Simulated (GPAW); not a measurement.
# BiTe (R-3m) in GPAW: further runs, part 2 of 2

GPAW 26.7.0. Earlier steps stand in the parts before.

## 4. Single point, PBEsol (the cell as VASP's run set it)

run.py reads:

```python
from ase.dft.bandgap import bandgap
from ase.io import read, write
from ase.units import GPa
from gpaw import GPAW, PW, setup_paths

setup_paths.insert(0, '.')

atoms = read('BiTe.xyz')

calc = GPAW(mode=PW(600),
            xc='PBEsol',
            kpts={'size': (7, 7, 7), 'gamma': True},
            occupations={'name': 'methfessel-paxton', 'order': 0, 'width': 0.02},
            nbands=20,
            convergence={'density': 1e-05, 'energy': 1e-05},
            maxiter=150,
            txt='gpaw.txt')
atoms.calc = calc
energy = atoms.get_potential_energy()
forces = atoms.get_forces()
stress = atoms.get_stress()
calc.write('gs.gpw')
write('result.traj', atoms)
print(f'Energy: {energy:.6f} eV')
print('Forces (eV/A):')
print(forces.round(4))
print('Stress (GPa):', (stress / GPa).round(3))
print('Fermi level:', round(calc.get_fermi_level(), 4), 'eV')
print(f'Gap: {bandgap(calc)[0]:.4f} eV, direct: {bandgap(calc, direct=True)[0]:.4f} eV')
```

BiTe.xyz reads:

```xyz
2
Lattice="4.3394058600 0.0000000000 0.0000000000 1.6341908363 4.0199332741 0.0000000000 1.6341908363 1.0997291001 3.8665823972" Properties=species:S:1:pos:R:3 pbc="T T T"
Bi     3.8038937663      2.5598311871      1.9332911986
Te     0.0000000000      0.0000000000      0.0000000000
```

Potentials or basis: PAW data sets generated in the run's folder for this functional, pw.

Started as:

```bash
$ gpaw-setup -f PBEsol Bi Te
$ OMP_NUM_THREADS=1 python run.py
```

gpaw.txt:

```text
__  _  _
 | _ |_)|_||  |
 |__||  | ||/\| - 26.7.0

Input parameters:
  mode=PW(ecut=600.0),
  convergence={'density': 1e-05, 'energy': 1e-05},
  kpts=MonkhorstPack(size=(7, 7, 7), gamma=True),
  maxiter=150,
  nbands=20,
  occupations=Occupations(name='methfessel-paxton', order=0, width=0.02),
  xc=XC(name='PBEsol')

Diagonalizing LCAO Hamiltonian
Converting LCAO to pw mode

                  Bi

       Te

Atoms  # Å, Bohr magnetons
|   | symbol |        x |        y |        z |    initial magnetic moments |
|---|--------|----------|----------|----------|-----------------------------|
| 0 |     Bi | 3.803894 | 2.559831 | 1.933291 | ( 0.0000,  0.0000,  0.0000) |
| 1 |     Te | 0.000000 | 0.000000 | 0.000000 | ( 0.0000,  0.0000,  0.0000) |

Unit cell  # Å
| periodic |        x |        y |        z |  lengths |    angles |
|----------|----------|----------|----------|----------|-----------|
|      yes | 4.339406 | 0.000000 | 0.000000 | 4.339406 | 67.877182 |
|      yes | 1.634191 | 4.019933 | 0.000000 | 4.339406 | 67.877182 |
|      yes | 1.634191 | 1.099729 | 3.866582 | 4.339406 | 67.877182 |

Number of symmetries: 12
Symmetry operations  # r_c * U_cc + t_c -> r_c
|    | kind |            matrix            |
|----|------|------------------------------|
|  0 |  E   |  1, 0, 0,  0, 1, 0,  0, 0, 1 |
|  1 |  σ   |  1, 0, 0,  0, 0, 1,  0, 1, 0 |
|  2 |  σ   |  0, 1, 0,  1, 0, 0,  0, 0, 1 |
|  3 |  C3  |  0, 1, 0,  0, 0, 1,  1, 0, 0 |
|  4 |  C3  |  0, 0, 1,  1, 0, 0,  0, 1, 0 |
|  5 |  σ   |  0, 0, 1,  0, 1, 0,  1, 0, 0 |
|  6 |  C2  |  0, 0,-1,  0,-1, 0, -1, 0, 0 |
|  7 |  S6  |  0, 0,-1, -1, 0, 0,  0,-1, 0 |
|  8 |  S6  |  0,-1, 0,  0, 0,-1, -1, 0, 0 |
|  9 |  C2  |  0,-1, 0, -1, 0, 0,  0, 0,-1 |
| 10 |  C2  | -1, 0, 0,  0, 0,-1,  0,-1, 0 |
| 11 |  i   | -1, 0, 0,  0,-1, 0,  0, 0,-1 |

BZ-sampling:
  Number of BZ points: 343
  Number of IBZ points: 44

  Monkhorst-Pack size: [7, 7, 7]
  Monkhorst-Pack shift: [0, 0, 0]

K-points  # in reciprocal-cell coordinates
|     |                                coordinates |     weight |
|-----|--------------------------------------------|------------|
|   0 | (  0.00000000,   0.00000000,   0.00000000) | 0.00291545 |
|   1 | (  0.14285714,   0.00000000,  -0.14285714) | 0.01749271 |
|   2 | (  0.14285714,   0.00000000,   0.00000000) | 0.01749271 |
|   3 | (  0.14285714,   0.14285714,  -0.14285714) | 0.01749271 |
|   4 | (  0.14285714,   0.14285714,   0.00000000) | 0.01749271 |
|   5 | (  0.14285714,   0.14285714,   0.14285714) | 0.00583090 |
|   6 | (  0.28571429,  -0.14285714,  -0.14285714) | 0.01749271 |
|   7 | (  0.28571429,   0.00000000,  -0.28571429) | 0.01749271 |
|   8 | (  0.28571429,   0.00000000,  -0.14285714) | 0.03498542 |
|   9 | (  0.28571429,   0.00000000,   0.00000000) | 0.01749271 |
| ... |                                            |            |
|  43 | (  0.42857143,   0.42857143,   0.42857143) | 0.00583090 |

Plane wave coefficients: 2263
Cutoff: 600.0 eV

Spin-components: 1 (collinear spins)
Bands:           20
Projectors:      11
Spin-degeneracy: 2
Datatype:        complex128

Parallelization:
  kpt:    1
  domain: 1
  band:   1

Density:
  Valence electrons: 21.0
  Components: 1
  Grid points: [25 25 25]
  Charge: 0.0  # |e|

Potential:
  Grid points: [25 25 25]

species:
  Bi:
    name:    Bismuth
    Z:       83.0
    valence: 15
    core:    68
    charge:  0.0  # [|e|]
    compensation charges:
      type: gauss
      rc: 0.38  # [Å]
      lmax: 2
    cutoffs:
      filter: 2.23  # [Å]
      core: 2.33  # [Å]
    projectors
    | kind |    occ | energy [eV] | rcut [Å] |
    |------|--------|-------------|----------|
    |   6s |  2.000 |     -14.443 |    1.286 |
    |   6p |  3.000 |      -4.606 |    1.275 |
    |   5d | 10.000 |     -27.097 |    1.349 |
    |    s |        |      12.769 |    1.286 |
    |    p |        |      22.605 |    1.275 |
    |    d |        |       0.114 |    1.349 |

    Using partial waves for Bi as LCAO basis

  Te:
    name:    Tellurium
    Z:       52.0
    valence: 6
    core:    46
    charge:  0.0  # [|e|]
    compensation charges:
      type: gauss
      rc: 0.36  # [Å]
      lmax: 2
    cutoffs:
      filter: 2.09  # [Å]
      core: 3.17  # [Å]
    projectors
    | kind |    occ | energy [eV] | rcut [Å] |
    |------|--------|-------------|----------|
    |   5s |  2.000 |     -15.132 |    1.180 |
    |   5p |  4.000 |      -5.970 |    1.196 |
    |    s |        |      12.080 |    1.180 |
    |    p |        |      21.241 |    1.196 |
    |    d |        |       0.000 |    1.238 |

    Using partial waves for Te as LCAO basis

Reference energy: -769405.804806  # eV

eigensolver:
  PPCG
  Converge bands: occupied
  niter=2

density mixing:
  MSR1-Mixer
  Pratt-step length: 0.05
  Maximum mixing coefficient: 0.75
  Old densities: 10
  SVD Regularization: 0.005
  Good broyden scale: 1.0
  Trust region scale: 1.0
  Backstep threshold: 4.0
  History deletion threshold: 6.0
  Fourier metric: weight=20.0, sigma=0.015

occupation numbers:
  Methfessel-Paxton:
    width: 0.0200  # eV
    order: 0

poisson solver:
  ecut: 4800.0  # eV

xc functional:
  name: PBEsol with 2 nearest neighbor stencil

convergence criteria:
- Maximum integral of absolute [dens]ity change: 1e-05 electrons / valence electron
- Maximum [total energy] change in last 3 cyles: 1e-05 eV / valence electron
- Maximum integral of absolute [eigenst]ate change: 4e-08 eV^2 / valence electron
maximum number of iterations: 150

SCF iterations
|iter     | |      energy | eigst |  dens |
|---------|-|-------------|-------|-------|
|iter:   1| |   -8.848792 | -0.41 |       |
|iter:   2| |   -8.844532 | -2.54 | -1.53 |
|iter:   3| |   -8.819638 | -3.16 | -1.57 |
|iter:   4| |   -8.820851 | -3.61 | -2.03 |
|iter:   5| |   -8.821185 | -4.34 | -2.41 |
|iter:   6| |   -8.821227 | -5.28 | -3.16 |
|iter:   7| |   -8.821234c| -6.22 | -3.80 |
|iter:   8| |   -8.821234c| -7.18 | -4.62 |
|iter:   9| |   -8.821234c| -7.88c| -4.99 |
|iter:  10| |   -8.821234c| -8.40c| -5.57c|

Converged in 10 steps
Energy contributions relative to reference atoms: (reference = -769405.804806)

Energy contributions:
  Kinetic:          17.981825
  Coulomb:         -17.625712
  Zero:             -1.340989
  External:          0.000000
  Xc:               -7.836296
  Entropy:          -0.000127
  Spinorbit:         0.000000
  ----------------------------
  Free energy:      -8.821298
  Extrapolated:     -8.821234

dipole moment: (-32.571720, -21.919147, -16.554253)  # |e|*Ang

Fermi level: 6.303
Eigenvalues  # (at kpt = [0.000, 0.000, 0.000])
| band index |      eig [eV] | occ [0-2] |
|------------|---------------|-----------|
|          0 |       -17.076 |     2.000 |
|        ... |               |           |
|          2 |       -17.058 |     2.000 |
|          3 |       -17.058 |     2.000 |
|          4 |       -17.039 |     2.000 |
|          5 |        -7.165 |     2.000 |
|          6 |        -1.920 |     2.000 |
|          7 |         3.358 |     2.000 |
[... 8 lines left out ...]
|         16 |        12.935 |     0.000 |
|         17 |        13.203 |     0.000 |
|        ... |               |           |
|         19 |        13.204 |     0.000 |

No gap
No difference between direct/indirect transitions

Forces  # eV/Ang
|       x |        y |       z |
|---------|----------|---------|
| 0.00000 | -0.00000 | 0.00000 |  # Bi   0
| 0.00000 | -0.00000 | 0.00000 |  # Te   1

Stress tensor  # eV/Ang^3
|         x |         y |         z |
|-----------|-----------|-----------|
|  0.015618 | -0.000075 | -0.000057 |
| -0.000075 |  0.015679 | -0.000038 |
| -0.000057 | -0.000038 |  0.015700 |

# Writing to gs.gpw (mode='')
```

What came out:

```yaml
Free_energy: -8.8213 eV
Pressure: -2.5 GPa
Band_gap_on_the_k_mesh: none (metal or under the smearing width)
```

Caveat: spin-orbit coupling is left out, which moves the levels of the heavy elements.

## 5. Overview

```csv
task,cell,k mesh,smearing,optimizer,fmax,max steps,target pressure,convergence,gap on the mesh (eV),pressure (GPa)
relaxation of cell and atoms,relaxed to 20 GPa,5 × 5 × 5,fermi-dirac 0.05 eV,BFGS,0.02 eV/Å,60,20 GPa,density=1e-05 forces=0.0001,none,20.1
relaxation of cell and atoms,relaxed to 30 GPa,5 × 5 × 5,fermi-dirac 0.05 eV,BFGS,0.02 eV/Å,60,30 GPa,density=1e-05 forces=0.0001,none,30.0
single point,the cell as VASP's run set it,7 × 7 × 7,gaussian 0.02 eV,-,-,-,-,-,none,-2.5
```

Alike in all rows: level PBEsol; potentials or basis PAW data sets generated in the run's folder for this functional, pw; no spin polarisation; cutoff (eV) 600.

Caveats: spin-orbit coupling is left out, which moves the levels of the heavy elements; the real-space grid changes only in steps as the cell moves (some runs).

Absolute energies hang on the potentials; compare differences alone.
